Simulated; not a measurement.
**LaNi2As2: elastic constants**

Aim: for LaNi2As2, find the equilibrium cell, relax to small forces and stress and get the elastic tensor.

Computed with an electronic-structure code (DFT r2SCAN, scalar-relativistic, plane waves, PAW, unless a step's input says otherwise).

**Measured values to compare with.**

“Conventional type-II superconductivity in locally non-centrosymmetric LaRh2As2 single crystals”, 2022, arxiv:2204.07740 quotes, for a bulk crystal of LaNi2As2: lattice constant c 9.93 Å.

How close the calculation comes is told below.

### Step 1. The starting structure

Symmetry: I4/mmm, No. 139, tetragonal system. The conventional cell has a = 4.111 Å, b = 4.111 Å, c = 10.036 Å, α = 90.00°, β = 90.00°, γ = 90.00°. La (site symmetry 4/mmm) has 10 As at 3.22 to 3.63 Å and 8 Ni at 3.24 Å as nearest neighbours. Ni (site symmetry -4m2) is surrounded by 4 As at 2.34 Å. As (site symmetry 4mm) has 4 Ni at 2.34 Å and 1 As at 2.77 Å and 4 La at 3.22 Å as nearest neighbours.

Coordinates:

```
La Ni As
1.0
    -2.05534    2.05534    5.01821
     2.05534   -2.05534    5.01821
     2.05534    2.05534   -5.01821
La Ni As
1 2 2
Direct
  0.00000 0.00000 0.00000
  0.25000 0.75000 0.50000
  0.75000 0.25000 0.50000
  0.63816 0.63816 0.00000
  0.36184 0.36184 0.00000
```

The structure comes from the Materials Project (structure only).

### Step 2. A first look at the start

input.yaml reads:

```yaml
crystal:
  lattice:
    - [-2.0553376152, 2.0553376152, 5.0182108307]
    - [2.0553376152, -2.0553376152, 5.0182108307]
    - [2.0553376152, 2.0553376152, -5.0182108307]
  atoms:
    - { symbol: La, position: [0.0, 0.0, 0.0] }
    - { symbol: Ni, position: [0.25, 0.75, 0.5] }
    - { symbol: Ni, position: [0.75, 0.25, 0.5] }
    - { symbol: As, position: [0.63816086, 0.63816086, 0.0] }
    - { symbol: As, position: [0.36183914, 0.36183914, 0.0] }
basis:
  ecutwfc: 500
kpoints:
  mp_grid: { grid: [6, 6, 6] }
hamiltonian:
  xc: r2scan
scf:
  occupations: { method: gaussian, width: 0.1 }
output:
  forces: true
  stress: true
  eigenvalues: true
```

Run with:

```sh
$ dft run input.yaml --threads 2 --pin off --max-ram 5120MiB --backend cpu --events-out ev --progress --plain --runs-dir out
```

The program printed, cut to the lines that bear on the results:

```text
Warning: RAYON_NUM_THREADS=2 ignored (pool sized by the plan → 2); use --threads N
[...]
Pseudopotentials: kind: paw
Pseudopotential: La, paw, valence charge 11, recommended cutoff 500 eV (meta_gga), La.paw
Pseudopotential: Ni, paw, valence charge 18, recommended cutoff 500 eV (meta_gga), Ni.paw
Pseudopotential: As, paw, valence charge 15, recommended cutoff 500 eV (meta_gga), As.paw
Functional definition: r2SCAN
[...]
Crystal: 5 atoms, lattice volume = 84.796 Å³
Basis set: ecut = 500 eV, 2163 PW (Γ), exchange–correlation on 180×180×180 points (64 copies of the dense FFT grid, shifted against one another)
Bands: 47, of which v1, the nominal top of the filled ones, is band 39 counted from 1 (38 counted from 0)
[...]
SCF converged after 11 iterations
Free energy (F): -27688.894071 eV
[...]
E sigma→0 (E₀):  -27688.888484 eV
Entropy (-TS):   -0.011175 eV (-2.235 meV/atom)
Fermi energy:    15.478580 eV
[...]
--- Forces (eV/Å), atoms counted from 1 ---
  atom   1  La    -0.00000000     0.00000000     0.00000000
  atom   2  Ni     0.00000000     0.00000000     0.00000000
  atom   3  Ni     0.00000000     0.00000000     0.00000000
  atom   4  As     0.00000000    -0.00000000    -0.18152019
  atom   5  As    -0.00000000    -0.00000000     0.18152019
[...]
--- Stress (GPa, compression-positive) ---
        2.560163       0.000000       0.000000
        0.000000       2.560163       0.000000
       -0.000000      -0.000000       2.236756
  P = ⅓ Tr σ = 2.4524 GPa (24.524 kbar)
--- Band table (eV; the first three rows and the last of 30) ---
[...]
```

Run time: 5.5 s. Hardware: 2 threads of Intel Xeon 6975P-C (Granite Rapids), shared host; peak memory 0.94 GiB.

From the probe: pressure 2.5 GPa, largest force 0.18 eV/Å, gap on this mesh none (metal). By this gap the next run takes a mesh of 12×12×12.

(Continued in part 2 of 4.)
